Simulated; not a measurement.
# C₂H₄AlF: one molecule under many settings

Aim: run C₂H₄AlF under a spread of inputs, and see what each costs and gives.

Method: the settings change from run to run; program: unnamed code, Gaussian basis.

### Step 1. The relaxed structure

The geometry comes from an earlier relaxation with PBE0-D4 in a triple-zeta def2 set; it is a stationary point, not always the lowest conformer.

8 atoms, charge 0, spin multiplicity 1.

Atoms are counted from 1 here; the program's logs count them from 0.

Bond lengths: F1–C2 1.337 Å, C2–C3 1.327 Å, C2–H5 1.087 Å, C3–Al4 1.927 Å, C3–H6 1.088 Å, Al4–H7 1.587 Å, Al4–H8 1.584 Å. Angles: F1–C2–C3 123.5°, F1–C2–H5 110.5°, C3–C2–H5 126.0°, C2–C3–Al4 118.2°, C2–C3–H6 116.4°, Al4–C3–H6 125.4°, C3–Al4–H7 117.0°, C3–Al4–H8 121.1°, H7–Al4–H8 122.0°.

As a file:

```
F    -0.4656    2.5314    0.1140
C    -0.1409    1.2829   -0.2388
C    -0.2141    0.2466    0.5860
Al    0.2918   -1.4883   -0.0837
H     0.1826    1.2515   -1.2763
H    -0.5602    0.4559    1.5963
H     0.7688   -1.5651   -1.5955
H     0.2300   -2.7719    0.8423
```

### Step 2. CAM-B3LYP/6-31G*

Options: coordinates scaled by 1.05, relativity set to none.

The input, in.yaml:

```yaml
crystal:
  periodic: [false, false, false]
  atoms:
    - {symbol: F, position_ang: [-0.488893, 2.657940, 0.119700]}
    - {symbol: C, position_ang: [-0.147990, 1.347022, -0.250765]}
    - {symbol: C, position_ang: [-0.224838, 0.258887, 0.615296]}
    - {symbol: Al, position_ang: [0.306350, -1.562732, -0.087921]}
    - {symbol: H, position_ang: [0.191737, 1.314055, -1.340098]}
    - {symbol: H, position_ang: [-0.588224, 0.478740, 1.676073]}
    - {symbol: H, position_ang: [0.807213, -1.643366, -1.675274]}
    - {symbol: H, position_ang: [0.241456, -2.910500, 0.884398]}
basis:
  gaussian: {orbitals: "6-31G*"}
hamiltonian: {xc: {name: CAM-B3LYP}, pseudopotentials: {relativity: none}}
output: {forces: true}
```

Run with:

```bash
dft run in.yaml --threads 2 --pin off --events-out ev --progress --plain --max-ram 4352MiB
```

Log:

```text
Functional definition: CAM-B3LYP
  name "CAM-B3LYP"
  cite "Yanai, Tew & Handy, Chem. Phys. Lett. 393, 51 (2004) doi:10.1016/j.cplett.2004.06.011"
  cite "Iikura, Tsuneda, Yanai & Hirao, J. Chem. Phys. 115, 3540 (2001) doi:10.1063/1.1383587"
  cite "Becke, Phys. Rev. A 38, 3098 (1988) doi:10.1103/PhysRevA.38.3098"
  cite "Lee, Yang & Parr, Phys. Rev. B 37, 785 (1988) doi:10.1103/PhysRevB.37.785"
  cite "Vosko, Wilk & Nusair, Can. J. Phys. 58, 1200 (1980) doi:10.1139/p80-159"
  parameter alpha = 0.19
  parameter beta = 0.46
  parameter omega = 0.33/bohr
  parameter ac = 0.81
  # Exact exchange under (alpha + beta erf(omega r))/r, Becke's under what is left of 1/r.
  exchange = (1 - alpha - beta)*b88_x + beta*b88_x_sr(omega) + alpha*exact_x + beta*exact_x_lr(omega)
  correlation = (1 - ac)*vwn5_c + ac*lyp_c
710 factors; integrals over basis functions are off by at most 6.9e-4 eV
224 factors; integrals over basis functions are off by at most 1.0e-5 eV
mean field evaluation 1: about -11445.9966 eV, gradient 3.5e1 eV
mean field evaluation 2: about -11445.7847 eV, gradient 3.7e1 eV
mean field evaluation 4: about -11448.7941 eV, gradient 1.8e0 eV
mean field evaluation 8: about -11448.9127 eV, gradient 7.0e-2 eV
mean field evaluation 16: about -11448.9127 eV, gradient 1.7e-5 eV
mean field -11448.91271960 eV, -420.7397820935 hartree, gradient 1.7e-5 eV, S^2 0.000000; 0 other end points of the search recorded, 0 dependent functions left out
the calculation of the forces begins
reference -11448.91283410 eV, -420.7397863013 hartree; 19, 19 occupied and 53, 53 virtual orbitals, 710 factors
Total energy: -11448.91283410 eV, -420.7397863013 hartree
Atom 0 at    -0.488893     2.657940     0.119700 Å, force     0.573180    -2.286910    -0.575922 eV/Å
Atom 1 at    -0.147990     1.347022    -0.250765 Å, force    -0.212983    -0.692472     1.086615 eV/Å
Atom 2 at    -0.224838     0.258887     0.615296 Å, force     0.013526     1.867926    -1.101900 eV/Å
Atom 3 at     0.306350    -1.562732    -0.087921 Å, force    -0.095252     0.383599     0.093919 eV/Å
Atom 4 at     0.191737     1.314055    -1.340098 Å, force    -0.533068     0.111984     1.675124 eV/Å
Atom 5 at    -0.588224     0.478740     1.676073 Å, force     0.521600    -0.261100    -1.553362 eV/Å
Atom 6 at     0.807213    -1.643366    -1.675274 Å, force    -0.299526     0.054558     0.945660 eV/Å
Atom 7 at     0.241456    -2.910500     0.884398 Å, force     0.032523     0.822414    -0.570136 eV/Å
Dipole moment:     0.046551    -0.154448    -0.064459 e Å
```

It took 2.6 s on 2 threads of Arm Neoverse N1, shared host.

Largest force 2.427 eV/Å, dipole 0.83 D.

### Step 3. HF/def2-TZVPD

The input, in.yaml:

```yaml
crystal:
  periodic: [false, false, false]
  atoms:
    - {symbol: F, position_ang: [-0.465612, 2.531371, 0.114000]}
    - {symbol: C, position_ang: [-0.140943, 1.282878, -0.238823]}
    - {symbol: C, position_ang: [-0.214132, 0.246559, 0.585996]}
    - {symbol: Al, position_ang: [0.291762, -1.488316, -0.083734]}
    - {symbol: H, position_ang: [0.182607, 1.251481, -1.276284]}
    - {symbol: H, position_ang: [-0.560213, 0.455943, 1.596260]}
    - {symbol: H, position_ang: [0.768774, -1.565111, -1.595499]}
    - {symbol: H, position_ang: [0.229958, -2.771905, 0.842284]}
basis:
  gaussian: {orbitals: def2-TZVPD}
hamiltonian: {xc: {name: HF}}
output: {forces: true}
```

The command is unchanged.

Log:

```text
Functional definition: HF
  name "HF"
  cite "Fock, Z. Phys. 61, 126 (1930) doi:10.1007/BF01340294"
  parent pbe
  exchange = exact_x
  correlation = 0
1267 factors; their error is unknown
mean field evaluation 1: about -11411.4954 eV, gradient 3.1e1 eV
mean field evaluation 2: about -11413.6441 eV, gradient 1.4e1 eV
mean field evaluation 4: about -11414.1112 eV, gradient 9.1e-1 eV
mean field evaluation 8: about -11414.2364 eV, gradient 5.4e-1 eV
mean field -11414.23685681 eV, -419.4654676402 hartree, gradient 1.9e-5 eV, S^2 0.000000; 0 other end points of the search recorded, 0 dependent functions left out
the calculation of the forces begins
reference -11414.23685681 eV, -419.4654676402 hartree; 19, 19 occupied and 174, 174 virtual orbitals, 1267 factors
Total energy: -11414.23685681 eV, -419.4654676402 hartree
Atom 0 at    -0.465612     2.531371     0.114000 Å, force     0.182782    -0.727652    -0.184523 eV/Å
Atom 1 at    -0.140943     1.282878    -0.238823 Å, force    -0.082317     0.158068     0.179561 eV/Å
Atom 2 at    -0.214132     0.246559     0.585996 Å, force    -0.091572     0.717474    -0.107871 eV/Å
Atom 3 at     0.291762    -1.488316    -0.083734 Å, force     0.059906    -0.210291    -0.076425 eV/Å
Atom 4 at     0.182607     1.251481    -1.276284 Å, force    -0.154821     0.036013     0.484437 eV/Å
Atom 5 at    -0.560213     0.455943     1.596260 Å, force     0.106136    -0.026701    -0.330897 eV/Å
Atom 6 at     0.768774    -1.565111    -1.595499 Å, force    -0.027918    -0.024552     0.104850 eV/Å
Atom 7 at     0.229958    -2.771905     0.842284 Å, force     0.007803     0.077641    -0.069132 eV/Å
Dipole moment:     0.044574    -0.155803    -0.057224 e Å
```

It took 4.2 s on 2 threads of Arm Neoverse N1, shared host; peak memory 0.41 GiB.

Largest force 0.773 eV/Å, dipole 0.83 D.

### Step 4. wB97/x2c-TZVPPall

in.yaml: that of step 3 with these lines changed.

```diff
@@ -12,4 +12,4 @@
 basis:
-  gaussian: {orbitals: def2-TZVPD}
-hamiltonian: {xc: {name: HF}}
+  gaussian: {orbitals: x2c-TZVPPall}
+hamiltonian: {xc: {name: wB97}}
 output: {forces: true}
```

Same command.

Log:

```text
Functional definition: wB97
  name "wB97"
  cite "Chai & Head-Gordon, J. Chem. Phys. 128, 084106 (2008) doi:10.1063/1.2834918"
  cite "Becke, J. Chem. Phys. 107, 8554 (1997) doi:10.1063/1.475007"
  parameter omega = 0.4/bohr
  parameter cx1 = 1.13116
  parameter cx2 = -2.74915
  parameter cx3 = 12.0900
  parameter cx4 = -5.71642
  parameter css1 = -2.55352
  parameter css2 = 11.8926
  parameter css3 = -26.9452
  parameter css4 = 17.0927
  parameter cos1 = 3.99051
  parameter cos2 = -17.0066
  parameter cos3 = 1.07292
  parameter cos4 = 8.88211
  # The coefficients of nought are those of the uniform gas.
  exchange = spin_sum(e_x_unif_sr(omega)*poly(b97_u_x, 1, cx1, cx2, cx3, cx4)) + exact_x_lr(omega)
  correlation = spin_sum(e_c_pw_same_spin*poly(b97_u_same, 1, css1, css2, css3, css4))
      + integral(e_c_pw_opposite_spin*poly(b97_u_opposite, 1, cos1, cos2, cos3, cos4))
1019 factors; their error is unknown
336 factors; integrals over basis functions are off by at most 2.6e-5 eV
mean field evaluation 1: about -11465.2576 eV, gradient 3.7e1 eV
mean field evaluation 2: about -11466.8020 eV, gradient 2.7e1 eV
mean field evaluation 4: about -11468.2212 eV, gradient 1.7e0 eV
mean field evaluation 8: about -11468.2295 eV, gradient 1.6e-1 eV
mean field evaluation 16: about -11468.2105 eV, gradient 2.3e-4 eV
mean field -11468.21046357 eV, -421.4489611040 hartree, gradient 7.8e-5 eV, S^2 0.000000; 0 other end points of the search recorded, 0 dependent functions left out
the calculation of the forces begins
reference -11468.21045245 eV, -421.4489606955 hartree; 19, 19 occupied and 172, 172 virtual orbitals, 1019 factors
Total energy: -11468.21045245 eV, -421.4489606955 hartree
Relativity: scalar
Atom 0 at    -0.465612     2.531371     0.114000 Å, force    -0.112455     0.428373     0.124598 eV/Å
Atom 1 at    -0.140943     1.282878    -0.238823 Å, force     0.095580    -0.443021    -0.060796 eV/Å
Atom 2 at    -0.214132     0.246559     0.585996 Å, force     0.019645    -0.073339    -0.023293 eV/Å
Atom 3 at     0.291762    -1.488316    -0.083734 Å, force     0.012867    -0.055364    -0.010561 eV/Å
Atom 4 at     0.182607     1.251481    -1.276284 Å, force     0.012618     0.009392    -0.046589 eV/Å
Atom 5 at    -0.560213     0.455943     1.596260 Å, force    -0.002964     0.037895    -0.011656 eV/Å
Atom 6 at     0.768774    -1.565111    -1.595499 Å, force    -0.034492     0.002696     0.110882 eV/Å
Atom 7 at     0.229958    -2.771905     0.842284 Å, force     0.009201     0.093368    -0.082585 eV/Å
Dipole moment:     0.033027    -0.107520    -0.046869 e Å
```

Run time: 11 s. Hardware: 2 threads of Arm Neoverse N1, shared host; peak memory 0.3 GiB.

Largest force 0.460 eV/Å, dipole 0.59 D.

### Step 5. HSE06/cc-pVDZ

Set apart from the defaults: charge -1, multiplicity 2, high accuracy.

in.yaml: that of step 4 with these lines changed.

```diff
@@ -12,4 +12,7 @@
 basis:
-  gaussian: {orbitals: x2c-TZVPPall}
-hamiltonian: {xc: {name: wB97}}
+  gaussian: {orbitals: cc-pVDZ}
+total_charge: -1
+magnetization: {spin_polarized: true, initial_magnetization: 1}
+hamiltonian: {xc: {name: HSE06}}
+accuracy: high
 output: {forces: true}
```

Same command.

Log:

```text
Functional definition: HSE06
  name "HSE06"
  cite "Heyd, Scuseria & Ernzerhof, J. Chem. Phys. 118, 8207 (2003) doi:10.1063/1.1564060"
  cite "Krukau, Vydrov, Izmaylov & Scuseria, J. Chem. Phys. 125, 224106 (2006) doi:10.1063/1.2404663"
  cite "Heyd & Scuseria, J. Chem. Phys. 120, 7274 (2004) doi:10.1063/1.1668634"
  cite "Ernzerhof & Perdew, J. Chem. Phys. 109, 3313 (1998) doi:10.1063/1.476928"
  cite "Perdew, Burke & Ernzerhof, Phys. Rev. Lett. 77, 3865 (1996) doi:10.1103/PhysRevLett.77.3865"
  parent pbe
  parameter a = 0.25
  parameter omega = 0.11/bohr
  # The whole range is PBE's own exchange, as in plane waves. The composition of these papers is wPBEh.
  exchange = pbe_x - a*pbe_x_sr(omega) + a*exact_x_sr(omega)
  correlation = pbe_c
1824 factors; integrals over basis functions are off by at most 3.7e-9 eV
101 factors; integrals over basis functions are off by at most 2.2e-9 eV
mean field evaluation 1: about -11436.4428 eV, gradient 3.7e1 eV
mean field evaluation 2: about -11424.9963 eV, gradient 6.3e1 eV
mean field evaluation 4: about -11442.7963 eV, gradient 6.2e0 eV
mean field evaluation 8: about -11443.1285 eV, gradient 3.0e-1 eV
mean field evaluation 16: about -11443.1304 eV, gradient 6.8e-4 eV
mean field -11443.13037164 eV, -420.5272847253 hartree, gradient 2.2e-8 eV, S^2 0.763382; 0 other end points of the search recorded, 0 dependent functions left out
the calculation of the forces begins
reference -11443.13037544 eV, -420.5272848652 hartree; 20, 19 occupied and 60, 61 virtual orbitals, 1824 factors
Total energy: -11443.13037544 eV, -420.5272848652 hartree
Atom 0 at    -0.465612     2.531371     0.114000 Å, force    -0.411474     1.697390     0.382503 eV/Å
Atom 1 at    -0.140943     1.282878    -0.238823 Å, force     0.175375    -0.399428    -0.345468 eV/Å
Atom 2 at    -0.214132     0.246559     0.585996 Å, force     0.083699    -0.433270    -0.029028 eV/Å
Atom 3 at     0.291762    -1.488316    -0.083734 Å, force     0.051657    -0.504322     0.117345 eV/Å
Atom 4 at     0.182607     1.251481    -1.276284 Å, force     0.101600    -0.054554    -0.300773 eV/Å
Atom 5 at    -0.560213     0.455943     1.596260 Å, force    -0.128109     0.125422     0.346923 eV/Å
Atom 6 at     0.768774    -1.565111    -1.595499 Å, force     0.139415    -0.038627    -0.432894 eV/Å
Atom 7 at     0.229958    -2.771905     0.842284 Å, force    -0.012163    -0.392611     0.261392 eV/Å
Dipole moment:    -0.229703     1.197825     0.072026 e Å
```

Run time: 16 s. Hardware: 2 threads of Arm Neoverse N1, shared host; peak memory 0.37 GiB.

Largest force 1.788 eV/Å, ⟨S²⟩ 0.763.

### Step 6. B97M-V/ANO-RCC-VTZP

Options: the search for lower states set to light.

in.yaml: that of step 5 with these lines changed.

```diff
@@ -12,7 +12,5 @@
 basis:
-  gaussian: {orbitals: cc-pVDZ}
-total_charge: -1
-magnetization: {spin_polarized: true, initial_magnetization: 1}
-hamiltonian: {xc: {name: HSE06}}
-accuracy: high
+  gaussian: {orbitals: ANO-RCC-VTZP}
+hamiltonian: {xc: {name: B97M-V}}
+scf: {lower_state_search: light}
 output: {forces: true}
```

Same command.

Log:

```text
Functional definition: B97M-V
  name "B97M-V"
  cite "Mardirossian & Head-Gordon, J. Chem. Phys. 142, 074111 (2015) doi:10.1063/1.4907719"
  cite "Becke, J. Chem. Phys. 107, 8554 (1997) doi:10.1063/1.475007"
  cite "Vydrov & Van Voorhis, J. Chem. Phys. 133, 244103 (2010) doi:10.1063/1.3521275"
  # Of w^i u^j: cxij and so on, Table III.
  parameter cx00 = 1.000
  parameter cx01 = 1.308
  parameter cx02 = 1.901
  parameter cx10 = 0.416
  parameter cx11 = 3.070
  parameter css00 = 1.000
  parameter css02 = -1.855
  parameter css10 = -5.668
  parameter css32 = -20.497
  parameter css42 = -20.364
  parameter cos00 = 1.000
  parameter cos01 = 1.573
  parameter cos03 = -6.298
  parameter cos10 = 2.535
  parameter cos32 = -6.427
  parameter b = 6.0
  parameter c = 0.01
  gx(w, u) = cx00 + cx01*u + cx02*u^2 + (cx10 + cx11*u)*w
  gss(w, u) = css00 + css02*u^2 + css10*w + (css32*w^3 + css42*w^4)*u^2
  gos(w, u) = cos00 + cos01*u + cos03*u^3 + cos10*w + cos32*w^3*u^2
  exchange = spin_sum(e_x_unif_s*gx(b97_w, b97_u_x))
  correlation = spin_sum(e_c_pw_mod_same_spin*gss(b97_w, b97_u_same))
      + integral(e_c_pw_mod_opposite_spin*gos(b97_w_opposite, b97_u_opposite)) + vv10(b, c)
1230 factors; their error is unknown
mean field evaluation 1: about -11460.8074 eV, gradient 5.1e1 eV
mean field evaluation 2: about -11451.6610 eV, gradient 7.1e1 eV
mean field evaluation 4: about -11467.0840 eV, gradient 5.5e0 eV
mean field evaluation 8: about -11467.1331 eV, gradient 3.1e-2 eV
mean field evaluation 16: about -11467.1042 eV, gradient 3.2e-5 eV
mean field -11467.10422051 eV, -421.4083074212 hartree, gradient 5.9e-5 eV, S^2 0.000000; 0 other end points of the search recorded, 0 dependent functions left out
the calculation of the forces begins
reference -11467.10431014 eV, -421.4083107151 hartree; 19, 19 occupied and 161, 161 virtual orbitals, 1230 factors
Total energy: -11467.10431014 eV, -421.4083107151 hartree
Relativity: scalar
Atom 0 at    -0.465612     2.531371     0.114000 Å, force    -0.019826     0.086890     0.015600 eV/Å
Atom 1 at    -0.140943     1.282878    -0.238823 Å, force     0.087057    -0.163317    -0.191175 eV/Å
Atom 2 at    -0.214132     0.246559     0.585996 Å, force    -0.002885    -0.070474     0.048560 eV/Å
Atom 3 at     0.291762    -1.488316    -0.083734 Å, force    -0.004834     0.002275     0.014573 eV/Å
Atom 4 at     0.182607     1.251481    -1.276284 Å, force    -0.078090     0.031935     0.236514 eV/Å
Atom 5 at    -0.560213     0.455943     1.596260 Å, force     0.053206    -0.008259    -0.168767 eV/Å
Atom 6 at     0.768774    -1.565111    -1.595499 Å, force    -0.041386     0.007356     0.130717 eV/Å
Atom 7 at     0.229958    -2.771905     0.842284 Å, force     0.006758     0.113594    -0.086022 eV/Å
Dipole moment:     0.014609    -0.043267    -0.023103 e Å
```

Wall time 26 s (2 threads of Arm Neoverse N1, shared host); peak memory 0.33 GiB.

Largest force 0.266 eV/Å, dipole 0.25 D.

### Step 7. wB97X/def2-TZVPD

Options: finite nuclei.

in.yaml: that of step 6 with these lines changed.

```diff
@@ -12,5 +12,4 @@
 basis:
-  gaussian: {orbitals: ANO-RCC-VTZP}
-hamiltonian: {xc: {name: B97M-V}}
-scf: {lower_state_search: light}
+  gaussian: {orbitals: def2-TZVPD, nuclear_model: gaussian}
+hamiltonian: {xc: {name: wB97X}}
 output: {forces: true}
```

Launched as before.

Log:

```text
Functional definition: wB97X
  name "wB97X"
  cite "Chai & Head-Gordon, J. Chem. Phys. 128, 084106 (2008) doi:10.1063/1.2834918"
  cite "Becke, J. Chem. Phys. 107, 8554 (1997) doi:10.1063/1.475007"
  parameter omega = 0.3/bohr
  parameter cx = 0.157706
  parameter cx1 = 0.726479
  parameter cx2 = 1.04760
  parameter cx3 = -5.70635
  parameter cx4 = 13.2794
  parameter css1 = -4.33879
  parameter css2 = 18.2308
  parameter css3 = -31.7430
  parameter css4 = 17.2901
  parameter cos1 = 2.37031
  parameter cos2 = -11.3995
  parameter cos3 = 6.58405
  parameter cos4 = -3.78132
  # The coefficients of nought are those of the uniform gas.
  exchange = spin_sum(e_x_unif_sr(omega)*poly(b97_u_x, 1 - cx, cx1, cx2, cx3, cx4)) + cx*exact_x_sr(omega)
      + exact_x_lr(omega)
  correlation = spin_sum(e_c_pw_same_spin*poly(b97_u_same, 1, css1, css2, css3, css4))
      + integral(e_c_pw_opposite_spin*poly(b97_u_opposite, 1, cos1, cos2, cos3, cos4))
1022 factors; their error is unknown
369 factors; integrals over basis functions are off by at most 2.0e-5 eV
mean field evaluation 1: about -11449.4630 eV, gradient 3.9e1 eV
mean field evaluation 2: about -11450.9335 eV, gradient 3.0e1 eV
mean field evaluation 4: about -11452.7233 eV, gradient 1.8e0 eV
mean field evaluation 8: about -11452.7325 eV, gradient 1.1e-1 eV
mean field evaluation 16: about -11452.7335 eV, gradient 2.0e-4 eV
mean field -11452.73346969 eV, -420.8801920697 hartree, gradient 6.6e-5 eV, S^2 0.000000; 0 other end points of the search recorded, 0 dependent functions left out
the calculation of the forces begins
reference -11452.73342289 eV, -420.8801903495 hartree; 19, 19 occupied and 174, 174 virtual orbitals, 1022 factors
Total energy: -11452.73342289 eV, -420.8801903495 hartree
Atom 0 at    -0.465612     2.531371     0.114000 Å, force    -0.060373     0.212809     0.076647 eV/Å
Atom 1 at    -0.140943     1.282878    -0.238823 Å, force     0.055795    -0.328546     0.004220 eV/Å
Atom 2 at    -0.214132     0.246559     0.585996 Å, force     0.008563     0.066169    -0.066049 eV/Å
Atom 3 at     0.291762    -1.488316    -0.083734 Å, force     0.008738    -0.038974    -0.006350 eV/Å
Atom 4 at     0.182607     1.251481    -1.276284 Å, force    -0.003093     0.009523     0.004584 eV/Å
Atom 5 at    -0.560213     0.455943     1.596260 Å, force     0.005745     0.022371    -0.031275 eV/Å
Atom 6 at     0.768774    -1.565111    -1.595499 Å, force    -0.020983    -0.000022     0.068378 eV/Å
Atom 7 at     0.229958    -2.771905     0.842284 Å, force     0.005608     0.056671    -0.050156 eV/Å
Dipole moment:     0.033488    -0.117990    -0.042454 e Å
```

It took 16 s on 2 threads of Arm Neoverse N1, shared host; peak memory 0.51 GiB.

Largest force 0.333 eV/Å, dipole 0.62 D.

### Step 8. revPBE0/def2-mTZVP

Options: charge +1, multiplicity 2, a point charge of -1.00 e beside it, D3(BJ) dispersion, the search for lower states set to off.

in.yaml: that of step 7 with these lines changed.

```diff
@@ -12,4 +12,7 @@
 basis:
-  gaussian: {orbitals: def2-TZVPD, nuclear_model: gaussian}
-hamiltonian: {xc: {name: wB97X}}
+  gaussian: {orbitals: def2-mTZVP, point_charges: [{charge: -1.00, position_ang: [4.396, 0.612, -0.760]}]}
+total_charge: 1
+magnetization: {spin_polarized: true, initial_magnetization: 1}
+hamiltonian: {xc: {name: revPBE0}, dispersion: d3bj}
+scf: {lower_state_search: off}
 output: {forces: true}
```

Launched as before.

Log:

```text
Functional definition: revPBE0
  name "revPBE0"
  cite "Zhang & Yang, Phys. Rev. Lett. 80, 890 (1998) doi:10.1103/PhysRevLett.80.890"
  cite "Adamo & Barone, J. Chem. Phys. 110, 6158 (1999) doi:10.1063/1.478522"
  cite "Perdew, Burke & Ernzerhof, Phys. Rev. Lett. 77, 3865 (1996) doi:10.1103/PhysRevLett.77.3865"
  parameter a = 0.25
  parameter kappa = 1.245
  parameter beta = 0.06672455060314922
  exchange = (1 - a)*pbe_x(kappa = kappa, mu = beta*pi^2/3) + a*exact_x
  correlation = pbe_c(beta = beta)
these checks for a lower state are left out or cut short: stability, starts, cluster_reference, orbital_swaps, neighbouring_geometries, increment
836 factors; integrals over basis functions are off by at most 1.1e-3 eV
mean field evaluation 1: about -11429.4967 eV, gradient 5.3e1 eV
mean field evaluation 2: about -11354.2419 eV, gradient 1.2e2 eV
mean field evaluation 4: about -11441.0667 eV, gradient 1.4e1 eV
mean field evaluation 8: about -11442.7846 eV, gradient 3.7e0 eV
mean field evaluation 16: about -11442.9407 eV, gradient 1.5e-2 eV
mean field -11442.94076177 eV, -420.5203166911 hartree, gradient 6.4e-6 eV, S^2 0.754197; 0 other end points of the search recorded, 0 dependent functions left out
the calculation of the forces begins
reference -11442.94079981 eV, -420.5203180892 hartree; 19, 18 occupied and 72, 73 virtual orbitals, 836 factors
Total energy: -11443.22618368 eV, -420.5308057528 hartree
Atom 0 at    -0.465612     2.531371     0.114000 Å, force     0.371064    -1.889072    -0.234753 eV/Å
Atom 1 at    -0.140943     1.282878    -0.238823 Å, force     0.153265     4.731149    -2.073649 eV/Å
Atom 2 at    -0.214132     0.246559     0.585996 Å, force    -0.505979    -1.214152     2.594473 eV/Å
Atom 3 at     0.291762    -1.488316    -0.083734 Å, force     1.176716    -1.865739    -0.434658 eV/Å
Atom 4 at     0.182607     1.251481    -1.276284 Å, force     0.114394     0.040522    -0.019365 eV/Å
Atom 5 at    -0.560213     0.455943     1.596260 Å, force    -0.190654    -0.036576     0.035583 eV/Å
Atom 6 at     0.768774    -1.565111    -1.595499 Å, force    -0.358042     0.165463    -0.108555 eV/Å
Atom 7 at     0.229958    -2.771905     0.842284 Å, force    -0.067542     0.178773     0.112774 eV/Å
Dipole moment:     0.193022    -0.139619    -0.082287 e Å
Checks for a lower state left out: stability, starts, cluster_reference, orbital_swaps, neighbouring_geometries, increment
```

It took 3.9 s on 2 threads of Arm Neoverse N1, shared host.

Largest force 5.168 eV/Å, ⟨S²⟩ 0.754.

[end of part 1 of 2]
